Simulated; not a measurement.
# Cyclohexanone (C₆H₁₀O): one molecule under many settings, part 2 of 2

Gaussian basis; the settings change from run to run.

## 8. PBE0/6-31G

This run has atoms shaken by 0.15 Å, a grid of angular degree 11, D3(BJ) dispersion, the search for lower states set to full.

in.yaml

```yaml
crystal:
  periodic: [false, false, false]
  atoms:
    - {symbol: O, position_ang: [-0.594626, -2.020850, 1.697072]}
    - {symbol: C, position_ang: [-0.295633, -0.887386, 0.811516]}
    - {symbol: C, position_ang: [1.138876, -1.029469, 0.644621]}
    - {symbol: C, position_ang: [0.928089, -0.598847, -0.954412]}
    - {symbol: C, position_ang: [0.319526, 0.850415, -0.921617]}
    - {symbol: C, position_ang: [-0.876084, 0.504174, -0.289292]}
    - {symbol: C, position_ang: [-1.099607, 0.081400, 0.970043]}
    - {symbol: H, position_ang: [1.408546, -1.889071, 0.465675]}
    - {symbol: H, position_ang: [1.702815, -0.324727, 1.035333]}
    - {symbol: H, position_ang: [1.699119, -0.174987, -1.511118]}
    - {symbol: H, position_ang: [0.491894, -1.044339, -1.452013]}
    - {symbol: H, position_ang: [0.306035, 1.282723, -2.144089]}
    - {symbol: H, position_ang: [0.806486, 1.683937, -0.194665]}
    - {symbol: H, position_ang: [-1.375141, 1.461422, -0.236240]}
    - {symbol: H, position_ang: [-1.918641, 0.068310, -1.057583]}
    - {symbol: H, position_ang: [-1.895503, 0.212066, 1.503294]}
    - {symbol: H, position_ang: [-0.760499, 1.273704, 1.780941]}
basis:
  gaussian: {orbitals: 6-31G, final_grid: {core_spheres: 5, valence_spheres: 4, degree: 11}}
hamiltonian: {xc: {name: PBE0}, dispersion: d3bj}
scf: {lower_state_search: full}
```

Command:

```sh
dft run in.yaml --threads 2 --pin off --events-out ev --progress --plain --max-ram 32768MiB --backend cpu
```

The log of the run, shortened:

```text
Functional definition: PBE0
  name "PBE0"
  cite "Adamo & Barone, J. Chem. Phys. 110, 6158 (1999) doi:10.1063/1.478522"
  cite "Perdew, Burke & Ernzerhof, Phys. Rev. Lett. 77, 3865 (1996) doi:10.1103/PhysRevLett.77.3865"
  parent pbe
[...]
1157 factors; integrals over basis functions are off by at most 1.7e-4 eV
[...]
mean field -8404.40553051 eV, -308.8562065355 hartree, gradient 1.6e-5 eV, S^2 0.000000; 1 other end points of the search recorded, 0 dependent functions left out
reference -8404.40557214 eV, -308.8562080654 hartree; 27, 27 occupied and 56, 56 virtual orbitals, 1157 factors
Total energy: -8404.78400526 eV, -308.8701152259 hartree
```

Wall time 1.4 s (2 threads of AMD EPYC 7R13, shared host).

## 9. wB97X-V/def2-SVP

Set apart from the defaults: multiplicity 3, restricted open-shell orbitals.

in.yaml

```yaml
crystal:
  periodic: [false, false, false]
  atoms:
    - {symbol: O, position_ang: [-0.690573, -1.982055, 1.700219]}
    - {symbol: C, position_ang: [-0.267304, -1.000348, 1.141170]}
    - {symbol: C, position_ang: [1.077073, -0.975153, 0.455043]}
    - {symbol: C, position_ang: [0.975733, -0.414863, -0.964158]}
    - {symbol: C, position_ang: [0.268943, 0.931899, -0.982484]}
    - {symbol: C, position_ang: [-1.114325, 0.831538, -0.357858]}
    - {symbol: C, position_ang: [-1.046007, 0.290945, 1.070925]}
    - {symbol: H, position_ang: [1.496510, -1.981791, 0.474311]}
    - {symbol: H, position_ang: [1.733739, -0.325939, 1.049200]}
    - {symbol: H, position_ang: [1.975262, -0.333608, -1.399576]}
    - {symbol: H, position_ang: [0.420321, -1.123221, -1.589616]}
    - {symbol: H, position_ang: [0.192138, 1.302264, -2.008622]}
    - {symbol: H, position_ang: [0.867441, 1.666081, -0.428615]}
    - {symbol: H, position_ang: [-1.611389, 1.805280, -0.359135]}
    - {symbol: H, position_ang: [-1.737044, 0.163315, -0.963789]}
    - {symbol: H, position_ang: [-2.035329, 0.124419, 1.498860]}
    - {symbol: H, position_ang: [-0.524289, 1.020637, 1.704227]}
basis:
  gaussian: {orbitals: def2-SVP}
magnetization: {spin_polarized: false, initial_magnetization: 2}
hamiltonian: {xc: {name: wB97X-V}}
output: {forces: true}
```

Launched as before.

The log of the run, shortened:

```text
Functional definition: wB97X-V
  name "wB97X-V"
  cite "Mardirossian & Head-Gordon, Phys. Chem. Chem. Phys. 16, 9904 (2014) doi:10.1039/C3CP54374A"
  cite "Becke, J. Chem. Phys. 107, 8554 (1997) doi:10.1063/1.475007"
  cite "Vydrov & Van Voorhis, J. Chem. Phys. 133, 244103 (2010) doi:10.1063/1.3521275"
[...]
      + integral(e_c_pw_opposite_spin*poly(b97_u_opposite, cos0, cos1)) + vv10(b, c)
1517 factors; integrals over basis functions are off by at most 1.4e-3 eV
402 factors; integrals over basis functions are off by at most 4.5e-6 eV
[...]
mean field -8420.23994994 eV, -309.4381107167 hartree, gradient 5.3e-5 eV, S^2 2.000000; 0 other end points of the search recorded, 0 dependent functions left out
[...]
reference -8420.23994826 eV, -309.4381106548 hartree; 28, 26 occupied and 120, 122 virtual orbitals, 1517 factors
Total energy: -8420.23994826 eV, -309.4381106548 hartree
[...]
Atom 7 at     1.496510    -1.981791     0.474311 Å, force     0.223116    -0.306141    -0.078919 eV/Å
Atom 8 at     1.733739    -0.325939     1.049200 Å, force     0.464823     0.222552     0.184187 eV/Å
Atom 9 at     1.975262    -0.333608    -1.399576 Å, force     0.389172     0.068547    -0.106286 eV/Å
Atom 10 at     0.420321    -1.123221    -1.589616 Å, force    -0.164976    -0.218933    -0.162647 eV/Å
Atom 11 at     0.192138     1.302264    -2.008622 Å, force    -0.014077     0.127532    -0.310730 eV/Å
Atom 12 at     0.867441     1.666081    -0.428615 Å, force     0.190550     0.232322     0.179284 eV/Å
Atom 13 at    -1.611389     1.805280    -0.359135 Å, force    -0.137477     0.382637     0.046488 eV/Å
Atom 14 at    -1.737044     0.163315    -0.963789 Å, force    -0.182686    -0.208340    -0.157487 eV/Å
Atom 15 at    -2.035329     0.124419     1.498860 Å, force    -0.372241     0.048898     0.093794 eV/Å
Atom 16 at    -0.524289     1.020637     1.704227 Å, force     0.077710     0.453408     0.296481 eV/Å
Dipole moment:     0.108001     0.280747    -0.204847 e Å
```

Wall time 20 s (2 threads of AMD EPYC 7R13, shared host).

Largest force 7.118 eV/Å, dipole 1.75 D.

## 10. All runs side by side

| level | charge | multiplicity | geometry | functions | energy (eV) | time |
| --- | --- | --- | --- | --- | --- | --- |
| PBE0/6-31G* | 1 | 2 | relaxed | 125 | -8413.825 | 9.5 s |
| rPW86-PBE/cc-pVDZ | 0 | 1 | relaxed | 148 | -8451.064 | 7 s |
| PBE-QIDH/def2-TZVPD | 0 | 1 | relaxed | 352 | -8424.438 | 10 s |
| wB97M-V/ANO-RCC-VTZP | 0 | 1 | relaxed | 350 | -8436.087 | 13 s |
| r2SCAN0/ANO-RCC-VTZP | 0 | 1 | shaken | 350 | -8431.139 | 8.5 s |
| PBEsol/STO-3G | 1 | 2 | relaxed, point charge | 45 | -8274.884 | 2.6 s |
| PBE0/6-31G | 0 | 1 | shaken | 83 | -8404.784 | 1.4 s |
| wB97X-V/def2-SVP | 0 | 3 | relaxed | 148 | -8420.240 | 20 s |

## 11. What came out

The summary covers parts 1 to 2.

| quantity | value |
| --- | --- |
| runs | 8 |
| quickest | PBE0/6-31G, 1.4 s |
| slowest | wB97X-V/def2-SVP, 20 s |
| spread of total energies, same state and geometry | 26.6 eV |
| dipole, same state and geometry | 2.79 to 3.40 D |

In words: Run time spans a factor of 14, from PBE0/6-31G to wB97X-V/def2-SVP. The jobs differ in tasks and options as well as level. Total energies at one charge and spin differ by 27 eV between levels, so only differences within one level mean anything. At the PBE0-D4/def2-TZVP geometry and in the same state, runs without warnings or point charges leave forces up to 1.86 eV/Å (rPW86-PBE/cc-pVDZ), against 10.4 eV/Å where the atoms were moved.
